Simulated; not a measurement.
# CCl2F2: one candidate structure, part 2 of 4

Aim: relax CCl2F2 from this start, structure listed in a database for this formula (P1, No. 1), and see where it ends.

DFT PBE, scalar-relativistic, plane waves, PAW. Earlier steps stand in the parts before.

### 3 Coarse relaxation

Contents of input.yaml:

```yaml
crystal:
  lattice:
    - [5.351732, 0.0, 0.0]
    - [2.675866, 5.303625, 0.0]
    - [2.675866, 0.0, 7.962666]
  atoms:
    - { symbol: C, position: [0.995174, 0.001164, 0.99427] }
    - { symbol: C, position: [0.737323, 0.504025, 0.504633] }
    - { symbol: Cl, position: [0.660649, 0.252247, 0.071416] }
    - { symbol: Cl, position: [0.971141, 0.740804, 0.92824] }
    - { symbol: Cl, position: [0.664536, 0.237081, 0.569887] }
    - { symbol: Cl, position: [0.46219, 0.753703, 0.432363] }
    - { symbol: F, position: [0.172482, 0.087361, 0.871206] }
    - { symbol: F, position: [0.123667, 0.914459, 0.12369] }
    - { symbol: F, position: [0.998838, 0.418049, 0.36837] }
    - { symbol: F, position: [0.785677, 0.587249, 0.62911] }
basis:
  ecutwfc: 420
kpoints:
  mp_grid: { grid: [4, 4, 4] }
hamiltonian:
  xc: pbe
scf:
  occupations: { method: gaussian, width: 0.1 }
  lower_state_search: "off"
output:
  forces: true
  stress: true
  eigenvalues: true
relax:
  adjacent_minimum: "off"
  f_tol: 0.04
  max_steps: 70
  cell: { stress_tol: 0.4 }
```

Launch:

```sh
$ dft run input.yaml --threads 1 --pin off --max-ram 2560MiB --backend cpu --events-out ev --progress --plain --runs-dir out
```

Standard output:

```text
Warning: RAYON_NUM_THREADS=1 ignored (pool sized by the plan → 1); use --threads N
Engine: dft, aarch64-unknown-linux-gnu
Pseudopotentials: kind: paw
Pseudopotential: C, paw, valence charge 4, recommended cutoff 420 eV (normal), C.paw
Pseudopotential: Cl, paw, valence charge 7, recommended cutoff 420 eV (normal), Cl.paw
Pseudopotential: F, paw, valence charge 7, recommended cutoff 420 eV (normal), F.paw
Functional definition: PBE
  parameter kappa = 0.804
  parameter beta = 0.06672455060314922
  exchange = pbe_x(kappa = kappa, mu = beta*pi^2/3)
  correlation = pbe_c(beta = beta)
Crystal: 10 atoms, lattice volume = 226.009 Å³
Basis set: ecut = 420 eV, 4359 PW (Γ), exchange–correlation on 72×80×120 points (8 copies of the dense FFT grid, shifted against one another)
Bands: 42, of which v1, the nominal top of the filled ones, is band 32 counted from 1 (31 counted from 0)
Symmetry: 1 space group operations
Space group: P1 (ITA 1), of the structure as read, at distance tolerance 6.1e-5 Å
k-points: 36 of 64 (time reversal used)
Non-local potential: C, projectors of the file, l = 0: 2, l = 1: 2, l = 2: 1
Non-local potential: Cl, projectors of the file, l = 0: 2, l = 1: 2, l = 2: 2
Non-local potential: F, projectors of the file, l = 0: 2, l = 1: 2, l = 2: 1
PAW form: soft (Blöchl's): semilocal exchange-correlation on the pseudo side does not see the compensation charge
PAW one-centre angular grid: C, 110 points (default); XC on 64 Gauss nodes
PAW one-centre angular grid: Cl, 110 points (default); XC on 64 Gauss nodes
PAW one-centre angular grid: F, 110 points (default); XC on 64 Gauss nodes
Initial density: superposition of atomic densities (neutral atoms: chi_scale 0, normalization atom), corrected by the library's trained network
Initial wavefunctions: pseudopotential atomic-orbital guess
Functional: x = pbe(κ = 0.804, μ = 0.2195149727645171), c = pbe(β = 0.06672455060314922)
SCF iter   1: F=—  HF=-8051.997055 eV  |F-HF|=—  |Δ(HF+E_count)|=         —  Δρ=2.70e-3  dr2=1.90e-2  ethr=1.77e-3  ⟨swp⟩=6.6  Hψ=6711  notcnv=0
preconditioner: auto → Resta (q_TF=auto, 2.211 Å⁻¹)  ε∞=3.1  [insulator: Δε(μ)=5.674 eV  Ē_g=12.833 eV  σ=0.100 eV  W_gap=1.00  n_scr=38 (ndim 8)  ℏωp=18.5 eV  f_vac=0.266  D(μ)=0.00/eV (n_scr^D=0)  ε∞_Penn≈3.1]
SCF iter   2: F=—  HF=-8051.992522 eV  |F-HF|=—  |Δ(HF+E_count)|=   4.53e-3  Δρ=1.47e-3  dr2=3.49e-3  ethr=2.96e-5  ⟨swp⟩=2.7  Hψ=3114  notcnv=0
SCF iter   3: F=—  HF=-8051.992241 eV  |F-HF|=—  |Δ(HF+E_count)|=   2.81e-4  Δρ=4.54e-4  dr2=6.25e-4  ethr=5.45e-6  ⟨swp⟩=3.0  Hψ=2553  notcnv=0
SCF iter   4: F=—  HF=-8051.992186 eV  |F-HF|=—  |Δ(HF+E_count)|=   5.52e-5  Δρ=1.47e-4  dr2=7.05e-5  ethr=9.76e-7  ⟨swp⟩=2.5  Hψ=2283  notcnv=0
SCF iter   5: F=—  HF=-8051.992420 eV  |F-HF|=—  |Δ(HF+E_count)|=   2.34e-4  Δρ=1.06e-4  dr2=2.34e-5  ethr=1.10e-7  ⟨swp⟩=2.0  Hψ=2410  notcnv=0
SCF iter   6: F=—  HF=-8051.992415 eV  |F-HF|=—  |Δ(HF+E_count)|=   4.94e-6  Δρ=2.68e-5  dr2=1.60e-6  ethr=3.66e-8  ⟨swp⟩=2.0  Hψ=2138  notcnv=0
SCF iter   7: F=—  HF=-8051.992416 eV  |F-HF|=—  |Δ(HF+E_count)|=   7.41e-7  Δρ=6.60e-6  dr2=1.56e-7  ethr=2.50e-9  ⟨swp⟩=2.4  Hψ=2257  notcnv=0
SCF iter   8: F=-8051.992416 eV  HF=-8051.992416 eV  |F-HF|=3.53e-9  |Δ(HF+E_count)|=   2.13e-8  Δρ=1.91e-6  dr2=1.03e-8  ethr=1.56e-10  ⟨swp⟩=9.6  Hψ=6202  notcnv=0
SCF 1 converged in 8 iterations: F = -8051.992416 eV  dr2 = 1.03e-8
relax step   1: F+E_penalty+E_count = -8051.99241621 eV  Δ(F+E_penalty+E_count) = +0.000e0 eV  max|allowed force component| = 1.461e0 eV/Å  Δτ_max = 0.0000 Å  P = -1.066 GPa  Ω = 226.009 Å³  (8 SCF iters, dr2 threshold 1.00e-7 eV, accepted)
Crystal: 10 atoms, lattice volume = 235.482 Å³
Basis set: ecut = 420 eV, 4609 PW (Γ), exchange–correlation on 72×80×120 points (8 copies of the dense FFT grid, shifted against one another)
Initial density: handed on by an earlier stage of this run
Initial wavefunctions: those handed on with the density
iter 1 solved again at ethr=1.90e-4 eV; its pass at ethr=3.10e-3 eV (dr2=1.21e-1 eV) is discarded
SCF iter   1: F=—  HF=-8052.120190 eV  |F-HF|=—  |Δ(HF+E_count)|=         —  Δρ=1.75e-2  dr2=1.23e-1  ethr=1.90e-4  ⟨swp⟩=1.0  Hψ=7108  notcnv=0
preconditioner: auto → Resta (q_TF=auto, 2.196 Å⁻¹)  ε∞=3.0  [insulator: Δε(μ)=5.697 eV  Ē_g=12.943 eV  σ=0.100 eV  W_gap=1.00  n_scr=38 (ndim 8)  ℏωp=18.1 eV  f_vac=0.307  D(μ)=0.00/eV (n_scr^D=0)  ε∞_Penn≈3.0]
SCF iter   2: F=—  HF=-8052.114912 eV  |F-HF|=—  |Δ(HF+E_count)|=   5.28e-3  Δρ=8.36e-3  dr2=2.50e-2  ethr=1.90e-4  ⟨swp⟩=2.0  Hψ=2420  notcnv=0
SCF iter   3: F=—  HF=-8052.119338 eV  |F-HF|=—  |Δ(HF+E_count)|=   4.43e-3  Δρ=2.57e-3  dr2=5.49e-3  ethr=3.91e-5  ⟨swp⟩=2.0  Hψ=2027  notcnv=0
SCF iter   4: F=—  HF=-8052.118741 eV  |F-HF|=—  |Δ(HF+E_count)|=   5.97e-4  Δρ=3.48e-4  dr2=1.96e-4  ethr=8.57e-6  ⟨swp⟩=2.0  Hψ=2265  notcnv=0
SCF iter   5: F=—  HF=-8052.118954 eV  |F-HF|=—  |Δ(HF+E_count)|=   2.14e-4  Δρ=1.09e-4  dr2=2.81e-5  ethr=3.07e-7  ⟨swp⟩=2.8  Hψ=2745  notcnv=0
SCF iter   6: F=—  HF=-8052.118960 eV  |F-HF|=—  |Δ(HF+E_count)|=   5.90e-6  Δρ=4.89e-5  dr2=4.45e-6  ethr=4.39e-8  ⟨swp⟩=2.8  Hψ=2977  notcnv=0
SCF iter   7: F=-8052.118961 eV  HF=-8052.118961 eV  |F-HF|=5.04e-7  |Δ(HF+E_count)|=   8.53e-7  Δρ=2.39e-5  dr2=9.71e-7  ethr=1.56e-9  ⟨swp⟩=7.6  Hψ=6531  notcnv=0
SCF 2 converged in 7 iterations: F = -8052.118961 eV  dr2 = 9.71e-7
relax step   2: F+E_penalty+E_count = -8052.11896073 eV  Δ(F+E_penalty+E_count) = -1.265e-1 eV  max|allowed force component| = 9.075e-1 eV/Å  Δτ_max = 0.0787 Å  P = -0.546 GPa  Ω = 235.482 Å³  energy of the carried Pulay correction = -1.520e-2 eV  (7 SCF iters, dr2 threshold 1.00e-6 eV, accepted)
Crystal: 10 atoms, lattice volume = 238.197 Å³
Basis set: ecut = 420 eV, 4633 PW (Γ), exchange–correlation on 72×80×120 points (8 copies of the dense FFT grid, shifted against one another)
iter 1 solved again at ethr=9.35e-5 eV; its pass at ethr=3.10e-3 eV (dr2=5.99e-2 eV) is discarded
SCF iter   1: F=—  HF=-8052.171409 eV  |F-HF|=—  |Δ(HF+E_count)|=         —  Δρ=1.09e-2  dr2=5.90e-2  ethr=9.35e-5  ⟨swp⟩=1.0  Hψ=7041  notcnv=0
preconditioner: auto → Resta (q_TF=auto, 2.192 Å⁻¹)  ε∞=2.9  [insulator: Δε(μ)=5.670 eV  Ē_g=13.061 eV  σ=0.100 eV  W_gap=1.00  n_scr=38 (ndim 8)  ℏωp=18.0 eV  f_vac=0.313  D(μ)=0.00/eV (n_scr^D=0)  ε∞_Penn≈2.9]
SCF iter   2: F=—  HF=-8052.167190 eV  |F-HF|=—  |Δ(HF+E_count)|=   4.22e-3  Δρ=5.25e-3  dr2=1.30e-2  ethr=9.21e-5  ⟨swp⟩=1.8  Hψ=2151  notcnv=0
SCF iter   3: F=—  HF=-8052.167980 eV  |F-HF|=—  |Δ(HF+E_count)|=   7.91e-4  Δρ=1.03e-3  dr2=1.67e-3  ethr=2.04e-5  ⟨swp⟩=3.0  Hψ=2807  notcnv=0
SCF iter   4: F=—  HF=-8052.167682 eV  |F-HF|=—  |Δ(HF+E_count)|=   2.99e-4  Δρ=2.38e-4  dr2=1.34e-4  ethr=2.62e-6  ⟨swp⟩=2.0  Hψ=2151  notcnv=0
SCF iter   5: F=—  HF=-8052.167852 eV  |F-HF|=—  |Δ(HF+E_count)|=   1.71e-4  Δρ=9.92e-5  dr2=2.21e-5  ethr=2.09e-7  ⟨swp⟩=2.5  Hψ=2651  notcnv=0
SCF iter   6: F=—  HF=-8052.167854 eV  |F-HF|=—  |Δ(HF+E_count)|=   1.99e-6  Δρ=3.25e-5  dr2=2.12e-6  ethr=3.45e-8  ⟨swp⟩=2.8  Hψ=2913  notcnv=0
SCF iter   7: F=-8052.167855 eV  HF=-8052.167855 eV  |F-HF|=2.66e-8  |Δ(HF+E_count)|=   1.05e-6  Δρ=7.90e-6  dr2=1.35e-7  ethr=1.56e-9  ⟨swp⟩=6.6  Hψ=6268  notcnv=0
SCF 3 converged in 7 iterations: F = -8052.167855 eV  dr2 = 1.35e-7
relax step   3: F+E_penalty+E_count = -8052.16785533 eV  Δ(F+E_penalty+E_count) = -4.889e-2 eV  max|allowed force component| = 7.225e-2 eV/Å  Δτ_max = 0.0622 Å  P = +0.108 GPa  Ω = 238.197 Å³  energy of the carried Pulay correction = -1.944e-2 eV  (7 SCF iters, dr2 threshold 1.00e-6 eV, accepted)
Crystal: 10 atoms, lattice volume = 238.211 Å³
Basis set: ecut = 420 eV, 4639 PW (Γ), exchange–correlation on 72×80×120 points (8 copies of the dense FFT grid, shifted against one another)
iter 1 solved again at ethr=5.05e-6 eV; its pass at ethr=3.10e-3 eV (dr2=3.23e-3 eV) is discarded
SCF iter   1: F=—  HF=-8052.169453 eV  |F-HF|=—  |Δ(HF+E_count)|=         —  Δρ=2.93e-3  dr2=3.20e-3  ethr=5.05e-6  ⟨swp⟩=2.3  Hψ=7592  notcnv=0
preconditioner: auto → Resta (q_TF=auto, 2.192 Å⁻¹)  ε∞=2.9  [insulator: Δε(μ)=5.622 eV  Ē_g=13.054 eV  σ=0.100 eV  W_gap=1.00  n_scr=38 (ndim 8)  ℏωp=18.0 eV  f_vac=0.311  D(μ)=0.00/eV (n_scr^D=0)  ε∞_Penn≈2.9]
SCF iter   2: F=—  HF=-8052.169568 eV  |F-HF|=—  |Δ(HF+E_count)|=   1.15e-4  Δρ=1.42e-3  dr2=7.33e-4  ethr=4.99e-6  ⟨swp⟩=1.1  Hψ=1623  notcnv=0
SCF iter   3: F=—  HF=-8052.169789 eV  |F-HF|=—  |Δ(HF+E_count)|=   2.21e-4  Δρ=2.27e-4  dr2=6.67e-5  ethr=1.15e-6  ⟨swp⟩=3.0  Hψ=3128  notcnv=0
SCF iter   4: F=—  HF=-8052.169943 eV  |F-HF|=—  |Δ(HF+E_count)|=   1.53e-4  Δρ=7.37e-5  dr2=6.94e-6  ethr=1.04e-7  ⟨swp⟩=2.0  Hψ=2341  notcnv=0
SCF iter   5: F=—  HF=-8052.169943 eV  |F-HF|=—  |Δ(HF+E_count)|=   9.54e-7  Δρ=1.32e-5  dr2=5.76e-7  ethr=1.08e-8  ⟨swp⟩=2.3  Hψ=2373  notcnv=0
SCF iter   6: F=-8052.169944 eV  HF=-8052.169944 eV  |F-HF|=6.57e-9  |Δ(HF+E_count)|=   2.27e-7  Δρ=6.37e-6  dr2=1.04e-7  ethr=5.10e-10  ⟨swp⟩=6.0  Hψ=5910  notcnv=0
SCF 4 converged in 6 iterations: F = -8052.169944 eV  dr2 = 1.04e-7
relax step   4: F+E_penalty+E_count = -8052.16994371 eV  Δ(F+E_penalty+E_count) = -2.088e-3 eV  max|allowed force component| = 3.857e-3 eV/Å  Δτ_max = 0.0190 Å  P = +0.010 GPa  Ω = 238.211 Å³  energy of the carried Pulay correction = -1.946e-2 eV  (6 SCF iters, dr2 threshold 3.26e-7 eV, accepted)
Basis set: ecut = 420 eV, 4639 PW (Γ), exchange–correlation on 80×90×120 points (8 copies of the dense FFT grid, shifted against one another)
Initial wavefunctions: pseudopotential atomic-orbital guess (no wavefunctions were taken with the density)
iter 1 solved again at ethr=6.48e-7 eV; its pass at ethr=3.10e-3 eV (dr2=4.15e-4 eV) is discarded
SCF iter   1: F=—  HF=-8052.190772 eV  |F-HF|=—  |Δ(HF+E_count)|=         —  Δρ=4.37e-4  dr2=5.79e-5  ethr=6.48e-7  ⟨swp⟩=3.9  Hψ=10914  notcnv=0
preconditioner: auto → Resta (q_TF=auto, 2.192 Å⁻¹)  ε∞=2.9  [insulator: Δε(μ)=5.621 eV  Ē_g=13.054 eV  σ=0.100 eV  W_gap=1.00  n_scr=38 (ndim 8)  ℏωp=18.0 eV  f_vac=0.311  D(μ)=0.00/eV (n_scr^D=0)  ε∞_Penn≈2.9]
SCF iter   2: F=—  HF=-8052.194743 eV  |F-HF|=—  |Δ(HF+E_count)|=   3.97e-3  Δρ=1.93e-4  dr2=1.36e-5  ethr=9.04e-8  ⟨swp⟩=2.0  Hψ=2658  notcnv=0
SCF iter   3: F=—  HF=-8052.196029 eV  |F-HF|=—  |Δ(HF+E_count)|=   1.29e-3  Δρ=7.71e-5  dr2=1.60e-6  ethr=2.12e-8  ⟨swp⟩=2.0  Hψ=2314  notcnv=0
SCF iter   4: F=—  HF=-8052.196315 eV  |F-HF|=—  |Δ(HF+E_count)|=   2.86e-4  Δρ=6.09e-6  dr2=6.58e-8  ethr=2.49e-9  ⟨swp⟩=2.0  Hψ=2664  notcnv=0
SCF iter   5: F=-8052.196315 eV  HF=-8052.196315 eV  |F-HF|=5.59e-9  |Δ(HF+E_count)|=   1.74e-7  Δρ=1.38e-6  dr2=4.38e-9  ethr=1.00e-11  ⟨swp⟩=4.2  Hψ=6757  notcnv=0
SCF 5 converged in 5 iterations: F = -8052.196315 eV  dr2 = 4.38e-9
relax step   5: F+E_penalty+E_count = -8052.19631492 eV  Δ(F+E_penalty+E_count) = -2.637e-2 eV  max|allowed force component| = 4.831e-3 eV/Å  Δτ_max = 0.0000 Å  P = +0.211 GPa  Ω = 238.211 Å³  stress off target by 2.33e-1 GPa  SCF on the basis re-selected at this cell (its energy is not comparable with the rows above)  (5 SCF iters)
basis re-selected at this cell: Δ(F+E_penalty+E_count) = -2.637e-2 eV, ΔP = +0.201 GPa vs the last step (what re-selecting the basis moved, of the pressure what is left beyond the Pulay correction that the steps carried, after the strain that the cell walked since its last selection, with what the two solves' SCF thresholds leave and, on support functions, any second-order correction that the steps lacked; it is no measure of the basis error at this ecutwfc). The dense FFT grid was sized anew with the basis: this SCF ran on 40×45×60 points, the steps before it on 36×40×60, so part of this shift can come from that change (see relax.cell in the input reference). This SCF's stress stands 2.33e-1 GPa from its target on what of the cell is left free (relax.cell.stress_tol is 4.00e-1 GPa) and its largest allowed force component is 4.83e-3 eV/Å (relax.f_tol is 4.00e-2 eV/Å): within both
SCF converged after 5 iterations
Free energy (F): -8052.196315 eV
Harris-Foulkes:  -8052.196315 eV  (|F-HF|=5.59e-9)
Internal energy: -8052.196315 eV  (E = F + TS)
E sigma→0 (E₀):  -8052.196315 eV
Fermi energy:    1.034210 eV
--- Per-component energies (eV) ---
  E_band       = -598.279989
  E_kinetic    = 1636.960707
  E_local      = -5611.644879  (includes V_loc(G=0)·N_el)
  E_nonlocal   = 458.912535
  E_hartree    = 2092.525973
  E_xc         = -835.517014
  E_vxc        = -1005.376479  (∫ρ·V_xc dr)
  E_paw        = -3635.314828  (= ΣΔE_a)
  E_vpaw       = -262.194494  (= ΣTr[D̂ρ^β])
  E_aug_tail   = 0.008547  (compensation charges beyond the density's cutoff)
  E_ewald      = -2158.127355
  E_smearing   = -0.000000  (= −TS)
  E_closure    = -0.000000  (closes the sum)
  Σ components = -8052.196315   (vs F -8052.196315, Δ=0.00e0)
--- Forces (eV/Å), atoms counted from 1 ---
  atom   1  C      0.00070122     0.00139267     0.00286302
  atom   2  C      0.00106636     0.00082844    -0.00319792
  atom   3  Cl    -0.00060859    -0.00122882     0.00031105
  atom   4  Cl    -0.00297214    -0.00188778    -0.00282078
  atom   5  Cl    -0.00195859    -0.00228305     0.00126327
  atom   6  Cl    -0.00113890    -0.00143476    -0.00182424
  atom   7  F      0.00052332    -0.00193121     0.00137459
  atom   8  F      0.00158824     0.00429053    -0.00237137
  atom   9  F      0.00024701     0.00422988     0.00483078
  atom  10  F      0.00245396    -0.00197042    -0.00042619
  max |Σ_I F_I| component: 9.81e-5 eV/Å
--- Stress (GPa, compression-positive) ---
        0.204669       0.005041       0.002216
        0.005042       0.232246      -0.000706
        0.002216      -0.000706       0.196314
  P = ⅓ Tr σ = 0.2111 GPa (2.111 kbar)
--- Band table (eV; the first three rows and the last of 36) ---
  k-point 0: bands = ["-27.0467", "-27.0384", "-25.3639", "-25.3541", "-16.9188", "-16.9087", "-15.5321", "-15.5283", "-11.3127", "-11.1332", "-8.9952", "-8.9860", "-8.1603", "-8.0651", "-7.9449", "-7.9285", "-5.4023", "-5.2454", "-5.1983", "-5.1580", "-4.7574", "-4.6426", "-3.7086", "-3.6879", "-2.9091", "-2.7733", "-2.7404", "-2.3151", "-2.2430", "-2.1362", "-1.9671", "-1.8630", "3.9388", "4.1526", "4.9772", "5.1555", "5.3488", "6.3791", "7.2736", "7.3063", "7.6640", "8.2804"]
  k-point 1: bands = ["-27.0455", "-27.0396", "-25.3624", "-25.3555", "-16.9173", "-16.9101", "-15.5316", "-15.5289", "-11.2874", "-11.1606", "-8.9931", "-8.9866", "-8.1458", "-8.0785", "-7.9440", "-7.9320", "-5.3793", "-5.2681", "-5.1947", "-5.1662", "-4.7315", "-4.6509", "-3.7067", "-3.6920", "-2.8876", "-2.7701", "-2.7179", "-2.3941", "-2.2228", "-2.1476", "-1.9547", "-1.8805", "3.9874", "4.1329", "4.9898", "5.1219", "5.5582", "6.4985", "6.8638", "7.1247", "7.7727", "8.2829"]
  k-point 2: bands = ["-27.0429", "-27.0423", "-25.3593", "-25.3587", "-16.9142", "-16.9133", "-15.5304", "-15.5301", "-11.2255", "-11.2248", "-8.9895", "-8.9888", "-8.1118", "-8.1113", "-7.9414", "-7.9374", "-5.3267", "-5.3209", "-5.1827", "-5.1824", "-4.6834", "-4.6817", "-3.7004", "-3.7004", "-2.8341", "-2.8297", "-2.5715", "-2.5687", "-2.1798", "-2.1772", "-1.9246", "-1.9178", "4.0728", "4.0746", "5.0429", "5.0516", "6.1235", "6.1258", "6.7909", "6.8038", "8.0261", "8.0349"]
  k-point 35: bands = ["-27.0435", "-27.0401", "-25.3611", "-25.3567", "-16.9280", "-16.9020", "-15.5558", "-15.5542", "-11.1810", "-11.1599", "-9.0138", "-8.9883", "-8.0930", "-8.0818", "-7.9412", "-7.9119", "-5.3248", "-5.2734", "-5.2004", "-5.1574", "-4.7261", "-4.6815", "-3.7767", "-3.7563", "-3.0599", "-3.0287", "-2.5773", "-2.4552", "-2.2472", "-2.1402", "-1.8225", "-1.8139", "3.8907", "3.9664", "5.0746", "5.2277", "6.5107", "6.7576", "7.3456", "7.4778", "7.6598", "8.0364"]
--- Relaxed structure (4 steps of the walk, 4 accepted, 1 SCFs on fresh bases) ---
  F+E_penalty+E_count = -8052.19631492 eV   max|allowed force component| = 4.831e-3 eV/Å   (the final SCF, on the basis selected at the relaxed cell)
  cell:  # Å, volume = 238.2105 Å³
    - [5.418139705685364, 0.006850373661141029, 0.0027176440783121423]
    - [2.7158586481352285, 5.375254953079467, 0.0020633695809313154]
    - [2.713113346071132, 0.004482968396250086, 8.185805041599682]
  atoms:
    - { symbol: C, position: [0.9974511680244097, -0.0012890439611738514, 1.000282326356548] }
    - { symbol: C, position: [0.7467393523687368, 0.5001261840362217, 0.4982585912215924] }
    - { symbol: Cl, position: [0.6539175736815014, 0.2522993016349332, 0.06998191340169506] }
    - { symbol: Cl, position: [0.9724709985388076, 0.7499900042385498, 0.9286608611150736] }
    - { symbol: Cl, position: [0.6504405994792617, 0.251269083556113, 0.570848538294904] }
    - { symbol: Cl, position: [0.4714783715529848, 0.7539070611239619, 0.42984765741723496] }
    - { symbol: F, position: [0.1680092806567805, 0.07692611552379837, 0.8790337021095348] }
    - { symbol: F, position: [0.12104927590080757, 0.9166115862379465, 0.12313122043027794] }
    - { symbol: F, position: [0.9921853107221347, 0.41829266195519066, 0.374479985605549] }
    - { symbol: F, position: [0.7979350690745755, 0.5780090456544584, 0.6186602040475897] }
```

Wall time 2 min (1 thread of Arm Neoverse V2, shared host); peak memory 0.57 GiB.

The steps of the relaxation:

```csv
step,E - E(step 1) (eV/cell),largest force component (eV/Å),pressure (GPa),volume (Å³)
1,0.0000,1.4613,-1.07,226.01
2,-0.1265,0.9075,-0.55,235.48
3,-0.1754,0.0722,0.11,238.20
4,-0.1775,0.0039,0.01,238.21
5,-0.2039,0.0048,0.21,238.21
```

Step 1 is the start. Step 5 repeats the geometry before it on a plane-wave basis chosen anew for that cell, so its energy need not be comparable with the rows above.

|  | before | after | change |
| --- | --- | --- | --- |
| a (Å) | 5.352 | 5.418 | +1.2 % |
| b (Å) | 5.940 | 6.022 | +1.4 % |
| c (Å) | 8.400 | 8.624 | +2.7 % |
| α (°) | 81.75 | 81.80 | +0.1 % |
| β (°) | 71.42 | 71.63 | +0.3 % |
| γ (°) | 63.23 | 63.12 | -0.2 % |
| volume (Å³/atom) | 22.60 | 23.82 | +5.4 % |
| shortest distance (Å) | 1.357 | 1.347 | -0.8 % |
| space group (0.01 Å) | P1 | P1 | same |

(Part 2 of 4 ends here.)
